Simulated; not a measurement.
# C4H16N4Si: a spread of methods and bases, part 2 of 2

Gaussian basis; the settings change from run to run.

### Step 6. RPBE/def2-mTZVPP

Set apart from the defaults: charge -1, multiplicity 2, a grid of angular degree 47.

in.yaml reads:

```yaml
crystal:
  periodic: [false, false, false]
  atoms:
    - {symbol: C, position_ang: [1.996006, -1.580397, -1.187634]}
    - {symbol: N, position_ang: [1.081842, -1.396085, -0.085471]}
    - {symbol: Si, position_ang: [-0.235679, -0.302848, -0.035243]}
    - {symbol: N, position_ang: [-1.529525, -0.810200, -1.042398]}
    - {symbol: C, position_ang: [-2.783117, -0.109629, -1.204912]}
    - {symbol: N, position_ang: [0.407486, 1.200303, -0.553528]}
    - {symbol: C, position_ang: [1.655493, 1.801373, -0.147991]}
    - {symbol: N, position_ang: [-0.919398, -0.226162, 1.534013]}
    - {symbol: C, position_ang: [-0.396034, 0.527422, 2.647528]}
    - {symbol: H, position_ang: [1.962549, -0.698298, -1.831039]}
    - {symbol: H, position_ang: [3.030658, -1.693537, -0.844191]}
    - {symbol: H, position_ang: [1.756753, -2.452179, -1.812040]}
    - {symbol: H, position_ang: [1.093457, -2.143625, 0.588750]}
    - {symbol: H, position_ang: [-1.287825, -1.389705, -1.830443]}
    - {symbol: H, position_ang: [-3.010569, 0.435190, -0.285828]}
    - {symbol: H, position_ang: [-3.611137, -0.804143, -1.383096]}
    - {symbol: H, position_ang: [-2.779854, 0.618229, -2.029007]}
    - {symbol: H, position_ang: [-0.205562, 1.827604, -1.048088]}
    - {symbol: H, position_ang: [1.529600, 2.633710, 0.557617]}
    - {symbol: H, position_ang: [2.224408, 2.179403, -1.005755]}
    - {symbol: H, position_ang: [2.273653, 1.047133, 0.343527]}
    - {symbol: H, position_ang: [-1.572998, -0.947416, 1.793260]}
    - {symbol: H, position_ang: [0.279052, -0.049575, 3.294453]}
    - {symbol: H, position_ang: [-1.200390, 0.925251, 3.275418]}
    - {symbol: H, position_ang: [0.167733, 1.384081, 2.272200]}
basis:
  gaussian: {orbitals: def2-mTZVPP, final_grid: {core_spheres: 20, valence_spheres: 16, degree: 47}}
total_charge: -1
magnetization: {spin_polarized: true, initial_magnetization: 1}
hamiltonian: {xc: {name: RPBE}}
```

The run is started by

```console
$ dft run in.yaml --threads 4 --pin off --events-out ev --progress --plain --max-ram 46080MiB --backend cuda --devices 0, --max-vram 37GiB
```

Standard output:

```text
Functional definition: RPBE
  name "RPBE"
  cite "Hammer, Hansen & Nørskov, Phys. Rev. B 59, 7413 (1999) doi:10.1103/PhysRevB.59.7413"
  cite "Perdew, Burke & Ernzerhof, Phys. Rev. Lett. 77, 3865 (1996) doi:10.1103/PhysRevLett.77.3865"
  parameter kappa = 0.804
  parameter beta = 0.06672455060314922
  exchange = rpbe_x(kappa = kappa, mu = beta*pi^2/3)
  correlation = pbe_c(beta = beta)
2524 factors; their error is unknown
mean field evaluation 1: about -18221.9104 eV, gradient 8.0e1 eV
mean field evaluation 2: about -18147.5012 eV, gradient 1.4e2 eV
mean field evaluation 4: about -18248.3820 eV, gradient 1.2e1 eV
mean field evaluation 8: about -18249.0686 eV, gradient 4.0e-1 eV
mean field evaluation 16: about -18249.0093 eV, gradient 1.1e-2 eV
mean field evaluation 32: about -18248.3310 eV, gradient 3.3e0 eV
mean field evaluation 64: about -18248.6525 eV, gradient 6.1e0 eV
mean field -18249.00932202 eV, -670.6387229613 hartree, gradient 1.7e-5 eV, S^2 0.750600; 10 other end points of the search recorded, 0 dependent functions left out
reference -18249.00937831 eV, -670.6387250299 hartree; 42, 41 occupied and 237, 238 virtual orbitals, 2524 factors
Total energy: -18249.00937831 eV, -670.6387250299 hartree
```

It took 6 s on 1 × H100 (card shared with other runs) with 4 threads of AMD EPYC 7R13, shared host; peak host memory 1.1 GiB.

⟨S²⟩ 0.751.

### Step 7. rPW86-PBE/STO-3G

Edit in.yaml of step 6 so:

```diff
@@ -29,5 +29,3 @@
 basis:
-  gaussian: {orbitals: def2-mTZVPP, final_grid: {core_spheres: 20, valence_spheres: 16, degree: 47}}
-total_charge: -1
-magnetization: {spin_polarized: true, initial_magnetization: 1}
-hamiltonian: {xc: {name: RPBE}}
+  gaussian: {orbitals: STO-3G}
+hamiltonian: {xc: {name: rPW86-PBE}}
```

The run is started by

```console
$ dft run in.yaml --threads 4 --pin off --events-out ev --progress --plain --max-ram 46080MiB --backend cpu
```

Standard output:

```text
Functional definition: rPW86-PBE
  name "rPW86-PBE"
  cite "Murray, Lee & Langreth, J. Chem. Theory Comput. 5, 2754 (2009) doi:10.1021/ct900365q"
  cite "Perdew, Burke & Ernzerhof, Phys. Rev. Lett. 77, 3865 (1996) doi:10.1103/PhysRevLett.77.3865"
  parent pbe
  exchange = rpw86_x
  correlation = pbe_c
895 factors; integrals over basis functions are off by at most 4.4e-5 eV
mean field evaluation 1: about -18050.4756 eV, gradient 3.8e1 eV
mean field evaluation 2: about -18049.7781 eV, gradient 4.1e1 eV
mean field evaluation 4: about -18054.5028 eV, gradient 6.7e-1 eV
mean field evaluation 8: about -18054.2809 eV, gradient 1.5e-2 eV
mean field -18054.28093069 eV, -663.4825865718 hartree, gradient 5.9e-5 eV, S^2 0.000000; 0 other end points of the search recorded, 0 dependent functions left out
reference -18054.28104362 eV, -663.4825907217 hartree; 41, 41 occupied and 24, 24 virtual orbitals, 895 factors
Total energy: -18054.28104362 eV, -663.4825907217 hartree
```

Run time: 2.6 s. Hardware: 4 threads of AMD EPYC 7R13, shared host; peak memory 0.3 GiB.

### Step 8. PBE0-DH/aug-pcseg-2

Options: finite nuclei, the search for lower states set to off.

Edit in.yaml of step 7 so:

```diff
@@ -29,3 +29,4 @@
 basis:
-  gaussian: {orbitals: STO-3G}
-hamiltonian: {xc: {name: rPW86-PBE}}
+  gaussian: {orbitals: aug-pcseg-2, nuclear_model: gaussian}
+hamiltonian: {xc: {name: PBE0-DH}}
+scf: {lower_state_search: off}
```

The run is started by

```console
$ dft run in.yaml --threads 4 --pin off --events-out ev --progress --plain --max-ram 46080MiB --backend cuda --devices 0, --max-vram 37GiB
```

Standard output:

```text
Functional definition: PBE0-DH
  name "PBE0-DH"
  cite "Brémond & Adamo, J. Chem. Phys. 135, 024106 (2011) doi:10.1063/1.3604569"
  cite "Perdew, Burke & Ernzerhof, Phys. Rev. Lett. 77, 3865 (1996) doi:10.1103/PhysRevLett.77.3865"
  parameter a = 1/2
  parameter c = 1/8
  exchange = (1 - a)*pbe_x + a*exact_x
  correlation = (1 - c)*pbe_c + c*(mp2_os + mp2_ss)
these checks for a lower state are left out or cut short: stability, starts, cluster_reference, orbital_swaps, neighbouring_geometries, increment
4639 factors; integrals over basis functions are off by at most 9.7e-4 eV
mean field evaluation 1: about -18213.8328 eV, gradient 9.2e1 eV
mean field evaluation 2: about -18214.0301 eV, gradient 9.2e1 eV
mean field evaluation 4: about -18231.1877 eV, gradient 8.2e0 eV
mean field evaluation 8: about -18231.3445 eV, gradient 1.2e-1 eV
mean field evaluation 16: about -18231.3445 eV, gradient 9.7e-5 eV
mean field -18231.34448463 eV, -669.9895521611 hartree, gradient 7.4e-6 eV, S^2 0.000000; 0 other end points of the search recorded, 0 dependent functions left out
13 core orbitals not correlated: weight in the atoms' cores, before any rotation towards them, 1.000 or more for the frozen orbitals, at most 0.000 for the correlated occupied ones
reference -18231.34453256 eV, -669.9895539225 hartree; 28, 28 occupied and 745, 745 virtual orbitals, 4639 factors
second order -55.59601056 eV of doubles, -0.00000000 eV of singles
Total energy: -18238.29403388 eV, -670.2449433855 hartree
Checks for a lower state left out: stability, starts, cluster_reference, orbital_swaps, neighbouring_geometries, increment
```

It took 13 s on 1 × H100 (card shared with other runs) with 4 threads of AMD EPYC 7R13, shared host; peak host memory 10 GiB.

### Step 9. CAM-B3LYP/aug-pcseg-2

Set apart from the defaults: atoms shaken by 0.15 Å.

in.yaml reads:

```yaml
crystal:
  periodic: [false, false, false]
  atoms:
    - {symbol: C, position_ang: [2.154633, -1.737035, -1.232090]}
    - {symbol: N, position_ang: [0.895678, -1.292604, -0.101109]}
    - {symbol: Si, position_ang: [-0.040417, -0.304304, -0.190857]}
    - {symbol: N, position_ang: [-1.813313, -0.706224, -1.009945]}
    - {symbol: C, position_ang: [-3.140494, -0.259703, -1.105384]}
    - {symbol: N, position_ang: [0.570970, 1.187745, -0.560670]}
    - {symbol: C, position_ang: [1.287964, 1.944148, -0.029943]}
    - {symbol: N, position_ang: [-0.925085, -0.327111, 1.767706]}
    - {symbol: C, position_ang: [-0.479566, 0.257912, 2.753365]}
    - {symbol: H, position_ang: [1.769248, -0.685125, -1.779568]}
    - {symbol: H, position_ang: [3.066413, -1.860890, -1.038677]}
    - {symbol: H, position_ang: [1.880524, -2.340827, -2.019508]}
    - {symbol: H, position_ang: [0.857633, -2.120474, 0.849609]}
    - {symbol: H, position_ang: [-1.238178, -1.344459, -1.688636]}
    - {symbol: H, position_ang: [-2.944635, 0.433188, -0.159705]}
    - {symbol: H, position_ang: [-3.686124, -0.739264, -1.477906]}
    - {symbol: H, position_ang: [-2.871022, 0.581394, -1.896120]}
    - {symbol: H, position_ang: [-0.075915, 1.858116, -1.220389]}
    - {symbol: H, position_ang: [1.728857, 2.465861, 0.504052]}
    - {symbol: H, position_ang: [2.487408, 2.418408, -0.786003]}
    - {symbol: H, position_ang: [2.467265, 1.004879, 0.440933]}
    - {symbol: H, position_ang: [-1.421825, -1.111379, 2.004746]}
    - {symbol: H, position_ang: [0.503559, 0.078239, 3.408834]}
    - {symbol: H, position_ang: [-1.079200, 1.016341, 3.213948]}
    - {symbol: H, position_ang: [-0.064861, 1.509089, 2.341893]}
basis:
  gaussian: {orbitals: aug-pcseg-2}
hamiltonian: {xc: {name: CAM-B3LYP}}
```

Same command.

Standard output:

```text
Functional definition: CAM-B3LYP
  name "CAM-B3LYP"
  cite "Yanai, Tew & Handy, Chem. Phys. Lett. 393, 51 (2004) doi:10.1016/j.cplett.2004.06.011"
  cite "Iikura, Tsuneda, Yanai & Hirao, J. Chem. Phys. 115, 3540 (2001) doi:10.1063/1.1383587"
  cite "Becke, Phys. Rev. A 38, 3098 (1988) doi:10.1103/PhysRevA.38.3098"
  cite "Lee, Yang & Parr, Phys. Rev. B 37, 785 (1988) doi:10.1103/PhysRevB.37.785"
  cite "Vosko, Wilk & Nusair, Can. J. Phys. 58, 1200 (1980) doi:10.1139/p80-159"
  parameter alpha = 0.19
  parameter beta = 0.46
  parameter omega = 0.33/bohr
  parameter ac = 0.81
  # Exact exchange under (alpha + beta erf(omega r))/r, Becke's under what is left of 1/r.
  exchange = (1 - alpha - beta)*b88_x + beta*b88_x_sr(omega) + alpha*exact_x + beta*exact_x_lr(omega)
  correlation = (1 - ac)*vwn5_c + ac*lyp_c
2876 factors; their error is unknown
1352 factors; integrals over basis functions are off by at most 2.4e-5 eV
mean field evaluation 1: about -18195.8821 eV, gradient 1.2e2 eV
mean field evaluation 2: about -18130.2256 eV, gradient 1.8e2 eV
mean field evaluation 4: about -18224.8677 eV, gradient 1.2e1 eV
mean field evaluation 8: about -18225.3286 eV, gradient 5.4e-1 eV
mean field evaluation 16: about -18225.3113 eV, gradient 1.4e-3 eV
mean field -18225.31129532 eV, -669.7678365431 hartree, gradient 3.0e-5 eV, S^2 0.000000; 0 other end points of the search recorded, 0 dependent functions left out
reference -18225.31152764 eV, -669.7678450810 hartree; 41, 41 occupied and 745, 745 virtual orbitals, 2876 factors
Total energy: -18225.31152764 eV, -669.7678450810 hartree
```

It took 7.5 s on 1 × H100 (card shared with other runs) with 4 threads of AMD EPYC 7R13, shared host; peak host memory 1.4 GiB.

### Step 10. PBE0/cc-pVTZ

Options: multiplicity 3.

in.yaml reads:

```yaml
crystal:
  periodic: [false, false, false]
  atoms:
    - {symbol: C, position_ang: [1.996006, -1.580397, -1.187634]}
    - {symbol: N, position_ang: [1.081842, -1.396085, -0.085471]}
    - {symbol: Si, position_ang: [-0.235679, -0.302848, -0.035243]}
    - {symbol: N, position_ang: [-1.529525, -0.810200, -1.042398]}
    - {symbol: C, position_ang: [-2.783117, -0.109629, -1.204912]}
    - {symbol: N, position_ang: [0.407486, 1.200303, -0.553528]}
    - {symbol: C, position_ang: [1.655493, 1.801373, -0.147991]}
    - {symbol: N, position_ang: [-0.919398, -0.226162, 1.534013]}
    - {symbol: C, position_ang: [-0.396034, 0.527422, 2.647528]}
    - {symbol: H, position_ang: [1.962549, -0.698298, -1.831039]}
    - {symbol: H, position_ang: [3.030658, -1.693537, -0.844191]}
    - {symbol: H, position_ang: [1.756753, -2.452179, -1.812040]}
    - {symbol: H, position_ang: [1.093457, -2.143625, 0.588750]}
    - {symbol: H, position_ang: [-1.287825, -1.389705, -1.830443]}
    - {symbol: H, position_ang: [-3.010569, 0.435190, -0.285828]}
    - {symbol: H, position_ang: [-3.611137, -0.804143, -1.383096]}
    - {symbol: H, position_ang: [-2.779854, 0.618229, -2.029007]}
    - {symbol: H, position_ang: [-0.205562, 1.827604, -1.048088]}
    - {symbol: H, position_ang: [1.529600, 2.633710, 0.557617]}
    - {symbol: H, position_ang: [2.224408, 2.179403, -1.005755]}
    - {symbol: H, position_ang: [2.273653, 1.047133, 0.343527]}
    - {symbol: H, position_ang: [-1.572998, -0.947416, 1.793260]}
    - {symbol: H, position_ang: [0.279052, -0.049575, 3.294453]}
    - {symbol: H, position_ang: [-1.200390, 0.925251, 3.275418]}
    - {symbol: H, position_ang: [0.167733, 1.384081, 2.272200]}
basis:
  gaussian: {orbitals: cc-pVTZ}
magnetization: {spin_polarized: true, initial_magnetization: 2}
hamiltonian: {xc: {name: PBE0}}
```

Launched as before.

Standard output:

```text
Functional definition: PBE0
  name "PBE0"
  cite "Adamo & Barone, J. Chem. Phys. 110, 6158 (1999) doi:10.1063/1.478522"
  cite "Perdew, Burke & Ernzerhof, Phys. Rev. Lett. 77, 3865 (1996) doi:10.1103/PhysRevLett.77.3865"
  parent pbe
  parameter a = 0.25
  parameter kappa = 0.804
  parameter beta = 0.06672455060314922
  exchange = (1 - a)*pbe_x(kappa = kappa, mu = beta*pi^2/3) + a*exact_x
  correlation = pbe_c(beta = beta)
2648 factors; their error is unknown
mean field evaluation 1: about -18211.0203 eV, gradient 7.0e1 eV
mean field evaluation 2: about -18197.1787 eV, gradient 8.8e1 eV
mean field evaluation 4: about -18230.9249 eV, gradient 1.5e1 eV
mean field evaluation 8: about -18232.0396 eV, gradient 7.0e-1 eV
mean field evaluation 16: about -18232.1273 eV, gradient 3.3e-1 eV
mean field evaluation 32: about -18231.6123 eV, gradient 6.2e0 eV
mean field -18232.12813553 eV, -670.0183508005 hartree, gradient 1.6e-5 eV, S^2 2.007362; 7 other end points of the search recorded, 0 dependent functions left out
reference -18232.12818752 eV, -670.0183527109 hartree; 42, 40 occupied and 456, 458 virtual orbitals, 2648 factors
Total energy: -18232.12818752 eV, -670.0183527109 hartree
```

Wall time 9 s (1 × H100 (card shared with other runs) with 4 threads of AMD EPYC 7R13, shared host); peak host memory 1.2 GiB.

⟨S²⟩ 2.007.

### Step 11. All runs side by side

```tsv
level	charge	multiplicity	geometry	functions	energy (eV)	time
SVWN5/6-31G	0	1	shaken	117	-18087.738	1.1 s
wPBEh/x2c-TZVPPall	0	1	relaxed, point charge	514	-18261.126	6 s
HF/def2-SVPD	0	1	shaken	312	-18174.690	2.5 s
PBE/def2-mTZVPP	1	2	shaken	279	-18231.993	11 s
RPBE/def2-mTZVPP	-1	2	relaxed	279	-18249.009	6 s
rPW86-PBE/STO-3G	0	1	relaxed	65	-18054.281	2.6 s
PBE0-DH/aug-pcseg-2	0	1	relaxed	786	-18238.294	13 s
CAM-B3LYP/aug-pcseg-2	0	1	shaken	786	-18225.312	7.5 s
PBE0/cc-pVTZ	0	3	relaxed	498	-18232.128	9 s
```

### Step 12. Outcome

What follows sums up all 2 parts.

```
                                         quantity                      value
                                             runs                          9
                                         quickest         SVWN5/6-31G, 1.1 s
                                          slowest  PBE0-DH/aug-pcseg-2, 13 s
spread of total energies, same state and geometry                   184.0 eV
```

PBE0-DH/aug-pcseg-2 took 12 times as long as SVWN5/6-31G. The jobs differ in tasks and options as well as level. Total energies at one charge and spin differ by 184 eV between levels, so only differences within one level mean anything.
